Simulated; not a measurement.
# H₂ on a NbAl₃(110) slab cut from the I4/mmm phase: a line through a two-coordinate scan

Aim: follow the energy of H₂ on a NbAl₃(110) slab cut from the I4/mmm phase (8 atoms of substrate and one adsorbate in a 1 × 1 cell) along one coordinate, height of the H2 axis above the plane of Al7, with the other held at distance H9-H10 = 0.650 Å.

Method: DFT PBE, scalar-relativistic, plane waves, PAW.

23 further runs of the same task are left out: 1 that didn't finish, 22 set aside as unsound or not needed.

## (1) Starting point

It takes space group P1 (No. 1, triclinic). Conventional cell: a = 5.105 Å, b = 5.105 Å, c = 22.182 Å, α = 90.00°, β = 90.00°, γ = 115.50°. Al (site symmetry 1) has 5 Al at 2.72 to 2.89 Å and 2 Nb at 2.89 Å as nearest neighbours. Al (site symmetry 1) is surrounded by 3 Nb at 2.65 to 2.72 Å and 8 Al at 2.89 to 2.94 Å. Nb (site symmetry 1) has 11 Al at 2.72 to 2.94 Å as nearest neighbours. Al (site symmetry 1) has 2 H at 2.18 to 2.39 Å as nearest neighbours. Around Al (site symmetry 1) lie 1 H at 1.94 Å. Nb (site symmetry 1) has 1 H at 1.99 Å as nearest neighbours. Only part of the 10 independent sites is listed.

Coordinates:

```xyz
10
Lattice="5.1050 0.0000 0.0000 2.1980 4.6077 0.0000 0.0000 0.0000 22.1818" Properties=species:S:1:pos:R:3 pbc="T T T"
Al    2.5525    0.0000    4.0000
Al    1.0990    2.3038    4.0000
Al    0.0000    0.0000    5.3620
Nb    3.6515    2.3038    5.3620
Al    1.0990    2.3038    6.8260
Al    2.5525    0.0000    6.8260
Al    3.6515    2.3038    8.1818
Nb    0.0000    0.0000    8.0146
H     1.5007    1.1519    8.6318
H     2.1507    1.1519    8.6318
```

This is the geometry of the first run shown, built on a cell relaxed beforehand with the same method.

## (2) What is varied

Atoms count from 1 in the order of the input.

H2 lies flat over one site of a rigid substrate while its bond length and height are varied.

First coordinate, distance H9-H10: 8 values from 0.650 to 2.650 Å. Second coordinate, height of the H2 axis above the plane of Al7: 9 values from 0.45 to 3.60 Å.

Nothing else is relaxed. Points are written as (first, second).

## (3) Grid point (0.650 Å, 0.45 Å)

The cell repeats along c, and a dipole correction in the vacuum removes the field between the copies.

input.yaml reads:

```yaml
crystal:
  lattice:
    - [5.1050443413, 0.0, 0.0]
    - [2.1979512366, 4.6076553787, 0.0]
    - [0.0, 0.0, 22.1818333134]
  atoms:
    - { symbol: Al, position: [0.5, 0.0, 0.1803277458] }
    - { symbol: Al, position: [0.0, 0.5, 0.1803277458] }
    - { symbol: Al, position: [0.0, 0.0, 0.2417303512] }
    - { symbol: Nb, position: [0.5, 0.5, 0.2417303512] }
    - { symbol: Al, position: [0.0, 0.5, 0.3077292633] }
    - { symbol: Al, position: [0.5, 0.0, 0.3077292633] }
    - { symbol: Al, position: [0.5, 0.5, 0.3688528896] }
    - { symbol: Nb, position: [0.0, 0.0, 0.3613157757] }
    - { symbol: H, position: [0.1863374775, 0.25, 0.389139761] }
    - { symbol: H, position: [0.3136625225, 0.25, 0.389139761] }
basis:
  ecutwfc: 420
kpoints:
  mp_grid: { grid: [6, 6, 1] }
hamiltonian:
  xc: pbe
scf:
  occupations: { method: gaussian, width: 0.1 }
output:
  forces: true
  eigenvalues: true
efield:
  axis: 3
  dipole_correction: true
  ramp_width: 0.04
```

Started as:

```console
$ dft run input.yaml --threads 1 --pin off --max-ram 3072MiB --backend cpu --events-out ev --progress --plain --runs-dir out
```

Log, shortened:

```text
Warning: RAYON_NUM_THREADS=1 ignored (pool sized by the plan → 1); use --threads N
[...]
Pseudopotentials: kind: paw
Pseudopotential: Al, paw, valence charge 3, recommended cutoff 420 eV (normal), Al.paw
Pseudopotential: Nb, paw, valence charge 13, recommended cutoff 420 eV (normal), Nb.paw
Pseudopotential: H, paw, valence charge 1, recommended cutoff 420 eV (normal), H.paw
Functional definition: PBE
[...]
Crystal: 10 atoms, lattice volume = 521.767 Å³
Basis set: ecut = 420 eV, 10217 PW (Γ), exchange–correlation on 72×72×300 points (8 copies of the dense FFT grid, shifted against one another)
Bands: 33, of which v1, the nominal top of the filled ones, is band 23 counted from 1 (22 counted from 0)
Symmetry: 1 space group operations
Space group: P1 (ITA 1), of the structure as read, at distance tolerance 8.1e-5 Å
k-points: 20 of 36 (time reversal used)
[...]
SCF iter   1: F=—  HF=-12357.130671 eV  |F-HF|=—  |Δ(HF+E_count)|=         —  Δρ=3.78e-3  dr2=1.23e-1  ethr=1.77e-3  p=0.021 e·Å  D=7.17e-3 V/Å  ΔV_dip=-0.16 eV  dr2_dipole=2.23e-3  V_vac-E_F(+/−)=3.89/4.05 eV  ⟨swp⟩=9.4  Hψ=3887  notcnv=0
[...]
SCF iter   8: F=-12357.106424 eV  HF=-12357.106424 eV  |F-HF|=5.98e-8  |Δ(HF+E_count)|=   3.47e-7  Δρ=2.86e-6  dr2=7.72e-8  ethr=2.17e-10  p=0.018 e·Å  D=6.25e-3 V/Å  ΔV_dip=-0.14 eV  dr2_dipole=2.73e-9  V_vac-E_F(+/−)=3.92/4.06 eV  ⟨swp⟩=15.9  Hψ=3851  notcnv=0
[...]
SCF converged after 8 iterations
Free energy (F): -12357.106424 eV
[...]
E sigma→0 (E₀):  -12357.091299 eV
Entropy (-TS):   -0.030249 eV (-3.025 meV/atom)
Fermi energy:    -0.161107 eV
Dipole field:    D = 0.006210 V/Å  (p = 0.017907 e·Å, saw-weighted, corrected)
Work function:   Φ+ = 3.9172 eV   Φ− = 4.0550 eV
Levels:          The Fermi level and band energies are counted from a zero that moves with the ramp; work functions are not
[...]
--- Forces (eV/Å), atoms counted from 1 ---
  atom   1  Al     0.07231064    -0.04528425     0.81196010
  atom   2  Al    -0.00314037     0.08565570     0.80225619
  atom   3  Al     0.02275107     0.01494849    -0.88613145
  atom   4  Nb    -0.21948745    -0.10589308    -0.66478738
  atom   5  Al    -0.44779501     0.40076150    -0.67248306
  atom   6  Al     0.22740714    -0.54466257    -0.70264250
  atom   7  Al     0.91115475     0.60739535    -0.19576626
  atom   8  Nb     0.06817028     0.04557358    -0.28888121
[...]
--- Band table (eV; the first three rows and the last of 20) ---
[...]
```

It took 30 s on 1 thread of Arm Neoverse V1, shared host; peak memory 0.65 GiB.

This gives work function 3.92 eV (top face), 4.05 eV (bottom face); dipole along +c 0.018 e·Å per cell.

## (4) Point (0.650 Å, 0.77 Å)

Changes to input.yaml since step 3:

```diff
@@ -14,4 +14,4 @@
     - { symbol: Nb, position: [0.0, 0.0, 0.3613157757] }
-    - { symbol: H, position: [0.1863374775, 0.25, 0.389139761] }
-    - { symbol: H, position: [0.3136625225, 0.25, 0.389139761] }
+    - { symbol: H, position: [0.1863374775, 0.25, 0.4035659806] }
+    - { symbol: H, position: [0.3136625225, 0.25, 0.4035659806] }
 basis:
```

Started as:

```console
$ dft run input.yaml --threads 1 --pin off --max-ram 3072MiB --backend cpu --events-out ev --progress --plain --runs-dir out
```

Log, shortened:

```text
[...]
SCF converged after 8 iterations
Free energy (F): -12357.598356 eV
[...]
E sigma→0 (E₀):  -12357.584134 eV
Entropy (-TS):   -0.028444 eV (-2.844 meV/atom)
Fermi energy:    -0.188528 eV
Dipole field:    D = 0.007077 V/Å  (p = 0.020406 e·Å, saw-weighted, corrected)
Work function:   Φ+ = 3.9193 eV   Φ− = 4.0762 eV
Levels:          The Fermi level and band energies are counted from a zero that moves with the ramp; work functions are not
[...]
--- Forces (eV/Å), atoms counted from 1 ---
  atom   1  Al     0.04817118    -0.01232235     0.85773296
  atom   2  Al     0.01467212     0.05180839     0.85250782
  atom   3  Al     0.00934151     0.00407232    -0.87884739
  atom   4  Nb    -0.12073291    -0.06649523    -0.86023496
  atom   5  Al    -0.29881284     0.19383128    -0.41686535
  atom   6  Al     0.09226049    -0.32235252    -0.42952653
  atom   7  Al     0.70320530     0.43037488    -0.25998259
  atom   8  Nb     0.31007346     0.21650519    -0.14128997
[...]
--- Band table (eV; the first three rows and the last of 20) ---
[...]
```

Run time: 27 s. Hardware: 1 thread of Arm Neoverse V1, shared host; peak memory 0.66 GiB.

From the log: work function 3.92 eV (top face), 4.08 eV (bottom face); dipole along +c 0.020 e·Å per cell.

## (5) Point (0.650 Å, 1.09 Å)

Changes to input.yaml since step 4:

```diff
@@ -14,4 +14,4 @@
     - { symbol: Nb, position: [0.0, 0.0, 0.3613157757] }
-    - { symbol: H, position: [0.1863374775, 0.25, 0.4035659806] }
-    - { symbol: H, position: [0.3136625225, 0.25, 0.4035659806] }
+    - { symbol: H, position: [0.1863374775, 0.25, 0.4179922003] }
+    - { symbol: H, position: [0.3136625225, 0.25, 0.4179922003] }
 basis:
```

Started as:

```console
$ dft run input.yaml --threads 1 --pin off --max-ram 3072MiB --backend cpu --events-out ev --progress --plain --runs-dir out
```

Log, shortened:

```text
[...]
SCF converged after 8 iterations
Free energy (F): -12357.929733 eV
[...]
E sigma→0 (E₀):  -12357.916317 eV
Entropy (-TS):   -0.026831 eV (-2.683 meV/atom)
Fermi energy:    -0.189682 eV
Dipole field:    D = 0.007853 V/Å  (p = 0.022645 e·Å, saw-weighted, corrected)
Work function:   Φ+ = 3.8986 eV   Φ− = 4.0728 eV
Levels:          The Fermi level and band energies are counted from a zero that moves with the ramp; work functions are not
[...]
--- Forces (eV/Å), atoms counted from 1 ---
  atom   1  Al     0.02880572     0.00573523     0.89900156
  atom   2  Al     0.02018276     0.02646236     0.89752641
  atom   3  Al     0.00267574    -0.00013029    -0.88058324
  atom   4  Nb    -0.05195798    -0.03710040    -0.99548446
  atom   5  Al    -0.16049168     0.09122450    -0.25536010
  atom   6  Al     0.04478158    -0.16347179    -0.26220632
  atom   7  Al     0.47499916     0.25801774    -0.25133716
  atom   8  Nb     0.35725556     0.25569066     0.03223488
[...]
--- Band table (eV; the first three rows and the last of 20) ---
[...]
```

Wall time 27 s (1 thread of Arm Neoverse V1, shared host); peak memory 0.66 GiB.

Read from this run: work function 3.90 eV (top face), 4.07 eV (bottom face); dipole along +c 0.023 e·Å per cell.

## (6) Point (0.650 Å, 1.73 Å)

Changes to input.yaml since step 5:

```diff
@@ -14,4 +14,4 @@
     - { symbol: Nb, position: [0.0, 0.0, 0.3613157757] }
-    - { symbol: H, position: [0.1863374775, 0.25, 0.4179922003] }
-    - { symbol: H, position: [0.3136625225, 0.25, 0.4179922003] }
+    - { symbol: H, position: [0.1863374775, 0.25, 0.4468446396] }
+    - { symbol: H, position: [0.3136625225, 0.25, 0.4468446396] }
 basis:
```

Started as:

```console
$ dft run input.yaml --threads 1 --pin off --max-ram 3072MiB --backend cpu --events-out ev --progress --plain --runs-dir out
```

Log, shortened:

```text
Warning: RAYON_NUM_THREADS=1 ignored (pool sized by the plan → 1); use --threads N
[...]
[... 5 set-up lines as earlier in the session ...]
[...]
Crystal: 10 atoms, lattice volume = 521.767 Å³
Basis set: ecut = 420 eV, 10217 PW (Γ), exchange–correlation on 72×72×300 points (8 copies of the dense FFT grid, shifted against one another)
Bands: 33, of which v1, the nominal top of the filled ones, is band 23 counted from 1 (22 counted from 0)
[... 2 set-up lines as earlier in the session ...]
k-points: 20 of 36 (time reversal used)
[...]
SCF converged after 8 iterations
Free energy (F): -12358.276571 eV
[...]
E sigma→0 (E₀):  -12358.265312 eV
Entropy (-TS):   -0.022516 eV (-2.252 meV/atom)
Fermi energy:    -0.205340 eV
Dipole field:    D = 0.007567 V/Å  (p = 0.021821 e·Å, saw-weighted, corrected)
Work function:   Φ+ = 3.9074 eV   Φ− = 4.0753 eV
Levels:          The Fermi level and band energies are counted from a zero that moves with the ramp; work functions are not
[...]
--- Forces (eV/Å), atoms counted from 1 ---
  atom   1  Al     0.00508775     0.00245777     0.92094303
  atom   2  Al     0.00546303     0.00505373     0.92148976
  atom   3  Al     0.00004192    -0.00158005    -0.85738776
  atom   4  Nb     0.01411617     0.00246423    -1.06954074
  atom   5  Al    -0.02726432     0.02141007    -0.08018414
  atom   6  Al     0.02069638    -0.02834101    -0.08348502
  atom   7  Al     0.19084904     0.06864035    -0.19053763
  atom   8  Nb     0.17732231     0.13431333     0.08194253
[...]
--- Band table (eV; the first three rows and the last of 20) ---
[...]
```

Run time: 28 s. Hardware: 1 thread of Arm Neoverse V1, shared host; peak memory 0.65 GiB.

This gives work function 3.91 eV (top face), 4.08 eV (bottom face); dipole along +c 0.022 e·Å per cell.

(Continued in part 2 of 2.)
